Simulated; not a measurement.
# Sn2Ir: vibrational, elastic and dielectric response, part 2 of 3

Aim: for Sn2Ir, relax the cell, relax to small forces and stress, compute the phonons at Γ and, if it has a gap, its response to an electric field and compute the elastic constants.

DFT LDA, scalar-relativistic, plane waves, PAW. The steps go on from the part before.

## Step 4: Relaxing to 0.001 eV/Å, with the smearing for a metal

The response runs start from a cell at rest, found with their own mesh and filling of the bands.

input.yaml

```yaml
crystal:
  lattice:
    - [0.0, 3.1516060431, 3.1516060431]
    - [3.1516060431, 0.0, 3.1516060431]
    - [3.1516060431, 3.1516060431, 0.0]
  atoms:
    - { symbol: Sn, position: [0.25, 0.25, 0.25] }
    - { symbol: Sn, position: [0.75, 0.75, 0.75] }
    - { symbol: Ir, position: [0.0, 0.0, 0.0] }
basis:
  ecutwfc: 420
kpoints:
  mp_grid: { grid: [12, 12, 12] }
hamiltonian:
  xc: lda
scf:
  occupations: { method: fermi_dirac, width: 0.15 }
output:
  forces: true
  stress: true
  eigenvalues: true
relax:
  adjacent_minimum: "off"
  f_tol: 0.001
  max_steps: 60
  cell: { stress_tol: 0.01 }
```

Command:

```console
$ dft run input.yaml --threads 1 --pin off --max-ram 3072MiB --backend cpu --events-out ev --progress --plain --runs-dir out
```

What it wrote:

```text
Warning: RAYON_NUM_THREADS=1 ignored (pool sized by the plan → 1); use --threads N
band count auto-derived: 28 (N_el = 45.0; filled up to band 23; 27 by the electrons, moments and atoms)
Engine: dft, aarch64-unknown-linux-gnu
Pseudopotentials: kind: paw
Pseudopotential: Sn, paw, valence charge 14, recommended cutoff 420 eV (normal), Sn.paw
Pseudopotential: Ir, paw, valence charge 17, recommended cutoff 420 eV (normal), Ir.paw
Functional definition: SPW92
  exchange = slater_x
  correlation = pw_c
Crystal: 3 atoms, lattice volume = 62.607 Å³
Basis set: ecut = 420 eV, 1243 PW (Γ)
Bands: 28, of which v1, the nominal top of the filled ones, is band 23 counted from 1 (22 counted from 0)
Symmetry: 48 space group operations
Space group: Fm-3m (ITA 225), of the structure as read, at distance tolerance 4.0e-5 Å
k-points: 72 of 1728
Non-local potential: Sn, projectors of the file, l = 0: 2, l = 1: 2, l = 2: 2, l = 3: 2
Non-local potential: Ir, projectors of the file, l = 0: 3, l = 1: 2, l = 2: 2, l = 3: 1
PAW form: soft (Blöchl's): semilocal exchange-correlation on the pseudo side does not see the compensation charge
PAW frozen core: Sn, regenerated for the run's functional, and the local potential with it (the file was generated under x = pbe(κ = 0.804, μ = 0.2195149727645171), c = pbe(β = 0.06672455060314922))
PAW frozen core: Ir, regenerated for the run's functional, and the local potential with it (the file was generated under x = pbe(κ = 0.804, μ = 0.2195149727645171), c = pbe(β = 0.06672455060314922))
PAW one-centre angular grid: Sn, 590 points (default); XC on 64 Gauss nodes
PAW one-centre angular grid: Ir, 590 points (default); XC on 64 Gauss nodes
Initial density: superposition of atomic densities (neutral atoms: chi_scale 0, normalization atom), corrected by the library's trained network
Initial wavefunctions: pseudopotential atomic-orbital guess
Functional: x = slater, c = lda
SCF iter   1: F=—  HF=-23423.400328 eV  |F-HF|=—  |Δ(HF+E_count)|=         —  Δρ=8.23e-3  dr2=1.75e-2  ethr=1.77e-3  ⟨swp⟩=5.8  Hψ=8409  notcnv=0
preconditioner: auto → LDOS  [metal: Δε(μ)=0.034 eV  Ē_g=17.516 eV  σ=0.150 eV  W_gap=0.06  n_scr=14 (ndim 8)  ℏωp=28.5 eV  f_vac=0.036  D(μ)=1.29/eV (n_scr^D=8)  β→1.0]
SCF iter   2: F=—  HF=-23423.397553 eV  |F-HF|=—  |Δ(HF+E_count)|=   2.78e-3  Δρ=3.29e-3  dr2=5.43e-3  ethr=3.89e-5  ⟨swp⟩=2.1  Hψ=3923  notcnv=0
SCF iter   3: F=—  HF=-23423.394507 eV  |F-HF|=—  |Δ(HF+E_count)|=   3.05e-3  Δρ=7.74e-4  dr2=3.00e-4  ethr=1.21e-5  ⟨swp⟩=2.0  Hψ=3343  notcnv=0
SCF iter   4: F=—  HF=-23423.394421 eV  |F-HF|=—  |Δ(HF+E_count)|=   8.56e-5  Δρ=1.62e-4  dr2=1.04e-5  ethr=6.68e-7  ⟨swp⟩=2.0  Hψ=3332  notcnv=0
SCF iter   5: F=—  HF=-23423.394416 eV  |F-HF|=—  |Δ(HF+E_count)|=   5.67e-6  Δρ=3.29e-5  dr2=5.20e-7  ethr=2.30e-8  ⟨swp⟩=2.0  Hψ=3441  notcnv=0
SCF iter   6: F=-23423.394416 eV  HF=-23423.394416 eV  |F-HF|=4.62e-9  |Δ(HF+E_count)|=   2.57e-8  Δρ=5.46e-6  dr2=7.64e-9  ethr=2.22e-10  ⟨swp⟩=6.0  Hψ=8187  notcnv=0
SCF 1 converged in 6 iterations: F = -23423.394416 eV  dr2 = 7.64e-9
relax step   1: F+E_penalty+E_count = -23423.39441584 eV  Δ(F+E_penalty+E_count) = +0.000e0 eV  max|allowed force component| = 1.542e-17 eV/Å  Δτ_max = 0.0000 Å  P = +0.168 GPa  Ω = 62.607 Å³  (6 SCF iters, dr2 threshold 1.00e-7 eV, accepted)
Crystal: 3 atoms, lattice volume = 62.830 Å³
Initial density: handed on by an earlier stage of this run
Initial wavefunctions: those handed on with the density
iter 1 solved again at ethr=8.10e-8 eV; its pass at ethr=3.10e-3 eV (dr2=3.64e-5 eV) is discarded
SCF iter   1: F=—  HF=-23423.394220 eV  |F-HF|=—  |Δ(HF+E_count)|=         —  Δρ=1.77e-4  dr2=3.60e-5  ethr=8.10e-8  ⟨swp⟩=2.9  Hψ=9835  notcnv=0
preconditioner: auto → LDOS  [metal: Δε(μ)=0.004 eV  Ē_g=17.534 eV  σ=0.150 eV  W_gap=0.01  n_scr=14 (ndim 8)  ℏωp=28.5 eV  f_vac=0.036  D(μ)=1.30/eV (n_scr^D=8)  β→1.0]
SCF iter   2: F=—  HF=-23423.394213 eV  |F-HF|=—  |Δ(HF+E_count)|=   7.17e-6  Δρ=5.75e-5  dr2=3.28e-6  ethr=8.00e-8  ⟨swp⟩=2.0  Hψ=2624  notcnv=0
SCF iter   3: F=—  HF=-23423.394212 eV  |F-HF|=—  |Δ(HF+E_count)|=   4.21e-7  Δρ=3.01e-5  dr2=7.95e-7  ethr=7.28e-9  ⟨swp⟩=2.3  Hψ=2896  notcnv=0
SCF iter   4: F=-23423.394212 eV  HF=-23423.394212 eV  |F-HF|=3.28e-8  |Δ(HF+E_count)|=   1.50e-7  Δρ=5.73e-6  dr2=3.42e-8  ethr=1.58e-10  ⟨swp⟩=3.3  Hψ=7872  notcnv=0
SCF 2 converged in 4 iterations: F = -23423.394212 eV  dr2 = 3.42e-8
relax step   2: F+E_penalty+E_count = -23423.39421210 eV  Δ(F+E_penalty+E_count) = +2.037e-4 eV  max|allowed force component| = 1.203e-16 eV/Å  Δτ_max = 0.0000 Å  P = -0.306 GPa  Ω = 62.830 Å³  energy of the carried Pulay correction = -1.067e-4 eV  (4 SCF iters, dr2 threshold 7.09e-8 eV, rejected (line search))
Crystal: 3 atoms, lattice volume = 62.686 Å³
iter 1 solved again at ethr=2.79e-8 eV; its pass at ethr=3.10e-3 eV (dr2=1.26e-5 eV) is discarded
SCF iter   1: F=—  HF=-23423.394424 eV  |F-HF|=—  |Δ(HF+E_count)|=         —  Δρ=1.13e-4  dr2=1.37e-5  ethr=2.79e-8  ⟨swp⟩=3.0  Hψ=9896  notcnv=0
preconditioner: auto → LDOS  [metal: Δε(μ)=0.032 eV  Ē_g=17.548 eV  σ=0.150 eV  W_gap=0.05  n_scr=14 (ndim 8)  ℏωp=28.5 eV  f_vac=0.036  D(μ)=1.29/eV (n_scr^D=8)  β→1.0]
SCF iter   2: F=—  HF=-23423.394426 eV  |F-HF|=—  |Δ(HF+E_count)|=   2.47e-6  Δρ=3.29e-5  dr2=1.06e-6  ethr=2.79e-8  ⟨swp⟩=2.0  Hψ=2627  notcnv=0
SCF iter   3: F=—  HF=-23423.394419 eV  |F-HF|=—  |Δ(HF+E_count)|=   6.84e-6  Δρ=1.75e-5  dr2=2.68e-7  ethr=2.36e-9  ⟨swp⟩=2.0  Hψ=2518  notcnv=0
SCF iter   4: F=—  HF=-23423.394419 eV  |F-HF|=—  |Δ(HF+E_count)|=   4.97e-8  Δρ=3.33e-6  dr2=1.16e-8  ethr=5.95e-10  ⟨swp⟩=2.0  Hψ=2327  notcnv=0
SCF iter   5: F=—  HF=-23423.394419 eV  |F-HF|=—  |Δ(HF+E_count)|=   2.45e-9  Δρ=7.49e-7  dr2=5.64e-10  ethr=2.58e-11  ⟨swp⟩=2.7  Hψ=3386  notcnv=0
SCF iter   6: F=—  HF=-23423.394419 eV  |F-HF|=—  |Δ(HF+E_count)|=  9.82e-11  Δρ=1.12e-7  dr2=9.83e-12  ethr=1.25e-12  ⟨swp⟩=2.1  Hψ=2318  notcnv=0
SCF iter   7: F=-23423.394419 eV  HF=-23423.394419 eV  |F-HF|=7.28e-12  |Δ(HF+E_count)|=  7.28e-12  Δρ=1.35e-8  dr2=1.00e-13  ethr=1.00e-12  ⟨swp⟩=5.3  Hψ=7730  notcnv=0
SCF 3 converged in 7 iterations: F = -23423.394419 eV  dr2 = 1.00e-13
relax step   3: F+E_penalty+E_count = -23423.39441914 eV  Δ(F+E_penalty+E_count) = -3.300e-6 eV  max|allowed force component| = 1.164e-16 eV/Å  Δτ_max = 0.0000 Å  P = -0.001 GPa  Ω = 62.686 Å³  energy of the carried Pulay correction = -3.783e-5 eV  (7 SCF iters, accepted)
Initial wavefunctions: pseudopotential atomic-orbital guess (no wavefunctions were taken with the density)
iter 1 solved again at ethr=1.28e-8 eV; its pass at ethr=3.10e-3 eV (dr2=5.77e-6 eV) is discarded
SCF iter   1: F=—  HF=-23423.394457 eV  |F-HF|=—  |Δ(HF+E_count)|=         —  Δρ=1.96e-6  dr2=4.27e-10  ethr=1.28e-8  ⟨swp⟩=4.0  Hψ=14788  notcnv=0
SCF iter   2: F=—  HF=-23423.394458 eV  |F-HF|=—  |Δ(HF+E_count)|=   4.75e-7  Δρ=6.01e-7  dr2=2.16e-10  ethr=1.00e-12  ⟨swp⟩=3.1  Hψ=4383  notcnv=0
SCF iter   3: F=—  HF=-23423.394458 eV  |F-HF|=—  |Δ(HF+E_count)|=  9.46e-11  Δρ=1.57e-7  dr2=1.06e-11  ethr=1.00e-12  ⟨swp⟩=2.0  Hψ=3337  notcnv=0
SCF iter   4: F=-23423.394458 eV  HF=-23423.394458 eV  |F-HF|=3.64e-12  |Δ(HF+E_count)|=  7.28e-12  Δρ=1.69e-8  dr2=7.91e-14  ethr=1.00e-12  ⟨swp⟩=4.5  Hψ=8509  notcnv=0
SCF 4 converged in 4 iterations: F = -23423.394458 eV  dr2 = 7.91e-14
relax step   4: F+E_penalty+E_count = -23423.39445793 eV  Δ(F+E_penalty+E_count) = -3.879e-5 eV  max|allowed force component| = 6.245e-17 eV/Å  Δτ_max = 0.0000 Å  P = -0.001 GPa  Ω = 62.686 Å³  stress off target by 1.07e-3 GPa  SCF on the basis re-selected at this cell (its energy is not comparable with the rows above)  (4 SCF iters)
basis re-selected at this cell: Δ(F+E_penalty+E_count) = -3.879e-5 eV, ΔP = -0.000 GPa vs the last step (what re-selecting the basis moved, of the pressure what is left beyond the Pulay correction that the steps carried, after the strain that the cell walked since its last selection, with what the two solves' SCF thresholds leave and, on support functions, any second-order correction that the steps lacked; it is no measure of the basis error at this ecutwfc). This SCF's stress stands 1.07e-3 GPa from its target on what of the cell is left free (relax.cell.stress_tol is 1.00e-2 GPa) and its largest allowed force component is 6.25e-17 eV/Å (relax.f_tol is 1.00e-3 eV/Å): within both
SCF converged after 4 iterations
Free energy (F): -23423.394458 eV
Harris-Foulkes:  -23423.394458 eV  (|F-HF|=3.64e-12)
Internal energy: -23423.300037 eV  (E = F + TS)
E sigma→0 (E₀):  -23423.347248 eV
Entropy (-TS):   -0.094421 eV (-31.474 meV/atom)
Fermi energy:    14.769103 eV
--- Per-component energies (eV) ---
  E_band       = -303.636958
  E_kinetic    = 1006.706071
  E_local      = -3237.550047  (includes V_loc(G=0)·N_el)
  E_nonlocal   = 26.516023
  E_hartree    = 1679.243591
  E_xc         = -1025.541475
  E_vxc        = -499.031511  (∫ρ·V_xc dr)
  E_paw        = -16949.593009  (= ΣΔE_a)
  E_vpaw       = -958.764725  (= ΣTr[D̂ρ^β])
  E_aug_tail   = 0.000052  (compensation charges beyond the density's cutoff)
  E_ewald      = -4924.342641
  E_core_change = 1.261399  (= ΣΔE_core)
  E_smearing   = -0.094421  (= −TS)
  E_closure    = 0.000000  (closes the sum)
  Σ components = -23423.394458   (vs F -23423.394458, Δ=0.00e0)
--- Forces (eV/Å), atoms counted from 1 ---
  atom   1  Sn     0.00000000     0.00000000     0.00000000
  atom   2  Sn    -0.00000000    -0.00000000    -0.00000000
  atom   3  Ir    -0.00000000    -0.00000000     0.00000000
  max |Σ_I F_I| component: 9.25e-17 eV/Å
--- Stress (GPa, compression-positive) ---
       -0.001073       0.000000       0.000000
        0.000000      -0.001073       0.000000
        0.000000       0.000000      -0.001073
  P = ⅓ Tr σ = -0.0011 GPa (-0.011 kbar)
--- Band table (eV; the first three rows and the last of 72) ---
  k-point 0: bands = ["-76.8715", "-33.7377", "-33.7377", "-33.7377", "-6.6957", "-6.6957", "-6.5689", "-6.5689", "-6.5689", "-6.3995", "-6.3995", "-6.3995", "-6.2573", "-6.2573", "3.0320", "10.2701", "10.2701", "10.2701", "12.4551", "12.5858", "12.5858", "18.4077", "18.4077", "18.4077", "18.7451", "18.7451", "18.7451", "19.3838"]
  k-point 1: bands = ["-76.8715", "-33.7378", "-33.7377", "-33.7377", "-6.6883", "-6.6883", "-6.5685", "-6.5659", "-6.5659", "-6.4022", "-6.4022", "-6.4010", "-6.2651", "-6.2651", "3.1195", "9.9022", "10.3156", "10.3156", "12.5506", "12.5506", "12.8702", "17.0331", "17.8570", "17.8570", "18.7749", "18.8989", "18.8989", "19.7356"]
  k-point 2: bands = ["-76.8714", "-33.7381", "-33.7377", "-33.7377", "-6.6668", "-6.6668", "-6.5660", "-6.5573", "-6.5573", "-6.4102", "-6.4102", "-6.4065", "-6.2878", "-6.2878", "3.3791", "9.1880", "10.4416", "10.4416", "12.4700", "12.4700", "13.6463", "15.4924", "17.0707", "17.0707", "18.3389", "18.9465", "18.9465", "20.0177"]
  k-point 71: bands = ["-76.8714", "-33.7387", "-33.7387", "-33.7380", "-6.5955", "-6.5955", "-6.5559", "-6.5317", "-6.4784", "-6.4784", "-6.4455", "-6.4247", "-6.3644", "-6.3644", "6.9144", "6.9144", "8.9889", "9.7926", "12.2051", "12.2051", "12.2320", "12.7055", "13.9374", "18.1820", "18.1820", "20.3022", "20.6833", "21.9580"]
--- Relaxed structure (3 steps of the walk, 2 accepted, 1 SCFs on fresh bases) ---
  F+E_penalty+E_count = -23423.39445793 eV   max|allowed force component| = 6.245e-17 eV/Å   (the final SCF, on the basis selected at the relaxed cell)
  cell:  # Å, volume = 62.6862 Å³
    - [0.0, 3.152926743838446, 3.152926743838446]
    - [3.152926743838446, 2.4203017156254052e-34, 3.152926743838446]
    - [3.152926743838446, 3.152926743838446, 1.1464587074015075e-34]
  atoms:
    - { symbol: Sn, position: [0.25, 0.25, 0.25] }
    - { symbol: Sn, position: [0.75, 0.75, 0.75] }
    - { symbol: Ir, position: [3.522282307947636e-35, -2.6311024469006443e-35, 1.69748544961332e-36] }
```

Wall time 24 s (1 thread of Arm Neoverse V2, shared host); peak memory 0.4 GiB.

The steps of the relaxation:

| step | E - E(step 1) (eV/cell) | largest force component (eV/Å) | pressure (GPa) | volume (Å³) |
| --- | --- | --- | --- | --- |
| 1 | 0.0000 | 0.0000 | 0.17 | 62.61 |
| 2 | 0.0002 | 0.0000 | -0.31 | 62.83 |
| 3 | 0.0000 | 0.0000 | 0.00 | 62.69 |
| 4 | 0.0000 | 0.0000 | 0.00 | 62.69 |

Step 1 is the start. Step 4 repeats the geometry before it on a plane-wave basis chosen anew for that cell, so its energy need not be comparable with the rows above. Step 2 was tried and not accepted.

Lengths and angles in the start's conventional setting:

|  | before | after | change |
| --- | --- | --- | --- |
| a (Å) | 6.303 | 6.306 | 0.0 % |
| b (Å) | 6.303 | 6.306 | 0.0 % |
| c (Å) | 6.303 | 6.306 | 0.0 % |
| volume (Å³/atom) | 20.87 | 20.90 | +0.1 % |
| shortest distance (Å) | 2.729 | 2.731 | 0.0 % |
| space group (0.01 Å) | Fm-3m | Fm-3m | same |

Forces and stress were held to the start's 48 operations: a distortion of lower symmetry was not tested.

## Step 5: Linear response at Γ

input.yaml

```yaml
crystal:
  lattice:
    - [0.0, 3.1529267438, 3.1529267438]
    - [3.1529267438, 0.0, 3.1529267438]
    - [3.1529267438, 3.1529267438, 0.0]
  atoms:
    - { symbol: Sn, position: [0.25, 0.25, 0.25] }
    - { symbol: Sn, position: [0.75, 0.75, 0.75] }
    - { symbol: Ir, position: [0.0, 0.0, 0.0] }
basis:
  ecutwfc: 420
kpoints:
  mp_grid: { grid: [12, 12, 12] }
hamiltonian:
  xc: lda
scf:
  occupations: { method: fermi_dirac, width: 0.15 }
output:
  eigenvalues: true
phonons:
  method: dfpt
  eigenvectors: true
```

Command:

```console
$ dft run input.yaml --threads 1 --pin off --max-ram 3072MiB --backend cpu --events-out ev --progress --plain --runs-dir out
```

What it wrote:

```text
Warning: RAYON_NUM_THREADS=1 ignored (pool sized by the plan → 1); use --threads N
band count auto-derived: 28 (N_el = 45.0; filled up to band 23; 27 by the electrons, moments and atoms)
zone centre: on kpoints.mp_grid the ground state, and the responses unless they are solved on pairs of k-points, stand on 163 of the mesh's 1728 k-points, reduced under 8 symmetry operations, with k and −k counted as one. Each operation leaves every solved displacement unchanged or reverses it
[... 7 set-up lines as earlier in the session ...]
Crystal: 3 atoms, lattice volume = 62.686 Å³
Basis set: ecut = 420 eV, 1243 PW (Γ), exchange–correlation on 60×60×60 points (8 copies of the dense FFT grid, shifted against one another)
Bands: 28, of which v1, the nominal top of the filled ones, is band 23 counted from 1 (22 counted from 0)
[... 1 set-up line as earlier in the session ...]
k-points: 163 of 1728 (irreducible under 8 space group operations, time reversal used)
[... 10 set-up lines as earlier in the session ...]
SCF iter   1: F=—  HF=-23423.400365 eV  |F-HF|=—  |Δ(HF+E_count)|=         —  Δρ=8.22e-3  dr2=1.75e-2  ethr=1.77e-3  ⟨swp⟩=5.8  Hψ=19096  notcnv=0
preconditioner: auto → LDOS  [metal: Δε(μ)=0.034 eV  Ē_g=17.508 eV  σ=0.150 eV  W_gap=0.06  n_scr=14 (ndim 8)  ℏωp=28.5 eV  f_vac=0.036  D(μ)=1.29/eV (n_scr^D=8)  β→1.0]
SCF iter   2: F=—  HF=-23423.397598 eV  |F-HF|=—  |Δ(HF+E_count)|=   2.77e-3  Δρ=3.29e-3  dr2=5.47e-3  ethr=3.89e-5  ⟨swp⟩=2.1  Hψ=8874  notcnv=0
SCF iter   3: F=—  HF=-23423.394551 eV  |F-HF|=—  |Δ(HF+E_count)|=   3.05e-3  Δρ=7.77e-4  dr2=3.06e-4  ethr=1.22e-5  ⟨swp⟩=2.0  Hψ=7586  notcnv=0
SCF iter   4: F=—  HF=-23423.394462 eV  |F-HF|=—  |Δ(HF+E_count)|=   8.86e-5  Δρ=1.67e-4  dr2=1.11e-5  ethr=6.81e-7  ⟨swp⟩=2.0  Hψ=7569  notcnv=0
SCF iter   5: F=—  HF=-23423.394459 eV  |F-HF|=—  |Δ(HF+E_count)|=   3.52e-6  Δρ=3.33e-5  dr2=5.29e-7  ethr=2.46e-8  ⟨swp⟩=2.0  Hψ=8057  notcnv=0
SCF iter   6: F=—  HF=-23423.394458 eV  |F-HF|=—  |Δ(HF+E_count)|=   1.23e-6  Δρ=5.67e-6  dr2=8.41e-9  ethr=1.17e-9  ⟨swp⟩=2.1  Hψ=5716  notcnv=0
SCF iter   7: F=—  HF=-23423.394458 eV  |F-HF|=—  |Δ(HF+E_count)|=   5.58e-9  Δρ=5.62e-7  dr2=6.84e-11  ethr=1.87e-11  ⟨swp⟩=2.6  Hψ=7591  notcnv=0
SCF iter   8: F=-23423.394458 eV  HF=-23423.394458 eV  |F-HF|=3.64e-12  |Δ(HF+E_count)|=  6.91e-11  Δρ=3.55e-8  dr2=2.98e-13  ethr=1.00e-12  ⟨swp⟩=5.7  Hψ=18713  notcnv=0
SCF 1 converged in 8 iterations: F = -23423.394458 eV  dr2 = 2.98e-13
DFPT response loops at Γ: preconditioner auto → Kerker (q_TF=auto, 2.582 Å⁻¹) (partly filled bands, converged f_vac=0.036); β = 1.00, the filter's whole step (`scf.mixing.beta` (0.50) is not read by the response loops under this deck's `scf.mixing.preconditioner`; to damp them name `kerker` or `kerker_dos`, under which they read `scf.mixing.beta`, and type it under 1.00, their step now; both keys bind the ground state too); Broyden in place of MSR1
SCF converged after 8 iterations
Free energy (F): -23423.394458 eV
Harris-Foulkes:  -23423.394458 eV  (|F-HF|=3.64e-12)
Internal energy: -23423.300037 eV  (E = F + TS)
E sigma→0 (E₀):  -23423.347247 eV
Entropy (-TS):   -0.094421 eV (-31.474 meV/atom)
Fermi energy:    14.769103 eV
--- Per-component energies (eV) ---
  E_band       = -303.636962
  E_kinetic    = 1006.706066
  E_local      = -3237.550038  (includes V_loc(G=0)·N_el)
  E_nonlocal   = 26.516023
  E_hartree    = 1679.243587
  E_xc         = -1025.541474
  E_vxc        = -499.031510  (∫ρ·V_xc dr)
  E_paw        = -16949.593009  (= ΣΔE_a)
  E_vpaw       = -958.764727  (= ΣTr[D̂ρ^β])
  E_aug_tail   = 0.000052  (compensation charges beyond the density's cutoff)
  E_ewald      = -4924.342641
  E_core_change = 1.261399  (= ΣΔE_core)
  E_smearing   = -0.094421  (= −TS)
  E_closure    = 0.000000  (closes the sum)
  Σ components = -23423.394458   (vs F -23423.394458, Δ=0.00e0)
--- Band table (eV; the first three rows and the last of 163) ---
  k-point 0: bands = ["-76.8715", "-33.7377", "-33.7377", "-33.7377", "-6.6957", "-6.6957", "-6.5689", "-6.5689", "-6.5689", "-6.3995", "-6.3995", "-6.3995", "-6.2573", "-6.2573", "3.0320", "10.2701", "10.2701", "10.2701", "12.4551", "12.5858", "12.5858", "18.4077", "18.4077", "18.4077", "18.7451", "18.7451", "18.7451", "19.3838"]
  k-point 1: bands = ["-76.8715", "-33.7378", "-33.7377", "-33.7377", "-6.6883", "-6.6883", "-6.5685", "-6.5659", "-6.5659", "-6.4022", "-6.4022", "-6.4010", "-6.2651", "-6.2651", "3.1195", "9.9022", "10.3156", "10.3156", "12.5506", "12.5506", "12.8702", "17.0331", "17.8570", "17.8570", "18.7749", "18.8989", "18.8989", "19.7356"]
  k-point 2: bands = ["-76.8714", "-33.7381", "-33.7377", "-33.7377", "-6.6668", "-6.6668", "-6.5660", "-6.5573", "-6.5573", "-6.4102", "-6.4102", "-6.4065", "-6.2878", "-6.2878", "3.3791", "9.1880", "10.4416", "10.4416", "12.4700", "12.4700", "13.6463", "15.4924", "17.0707", "17.0707", "18.3389", "18.9465", "18.9465", "20.0177"]
  k-point 162: bands = ["-76.8714", "-33.7387", "-33.7387", "-33.7380", "-6.5955", "-6.5955", "-6.5559", "-6.5317", "-6.4784", "-6.4784", "-6.4455", "-6.4247", "-6.3644", "-6.3644", "6.9144", "6.9144", "8.9889", "9.7926", "12.2051", "12.2051", "12.2320", "12.7055", "13.9374", "18.1820", "18.1820", "20.3022", "20.6833", "21.9580"]
--- Phonons (Γ-DFPT): 2 representative perturbations + reference, on 163 of 1728 k-points (Σ response iterations 6) ---
  k mesh reduced under 8 symmetry operations, with k and −k counted as one. Each operation leaves every solved displacement unchanged or reverses it
  ASR residual: 8.198e-4 → 0.000e0 eV/Å²; symmetrization residual: 5.149e-5 eV/Å²
  ASR residual per site (eV/Å²): 1.05e-4 1.05e-4 8.20e-4
  Γ frequencies (cm⁻¹): 0.00 0.00 0.00 147.39 147.39 147.39 151.48 151.48 151.48
  non-analytic LO–TO correction: not included (Born effective charges unavailable; polar crystals: no LO–TO splitting at Γ)
```

Run time: 80 s. Hardware: 1 thread of Arm Neoverse V2, shared host; peak memory 1.1 GiB.

The optical modes at Γ, the three translations left out (i: imaginary):

```
cm⁻¹   meV  modes
 147  18.3      3
 151  18.8      3
```

Displacements in the lowest optical mode (147 cm⁻¹), eigenvector over the root of the mass, scaled so that the longest move is 1. It is one member of a degenerate level, so its direction within the level is arbitrary.

```
atom      x      y      z
 Sn1  -0.03   0.27  -0.76
 Sn2  -0.03   0.27  -0.76
 Ir3   0.04  -0.33   0.94
```

Displacements in the highest mode (151 cm⁻¹), eigenvector over the root of the mass, scaled so that the longest move is 1. It is one member of a degenerate level, so its direction within the level is arbitrary.

```
atom      x      y      z
 Sn1  -0.07   0.95  -0.31
 Sn2   0.07  -0.95   0.31
 Ir3   0.00   0.00   0.00
```

[end of part 2 of 3]
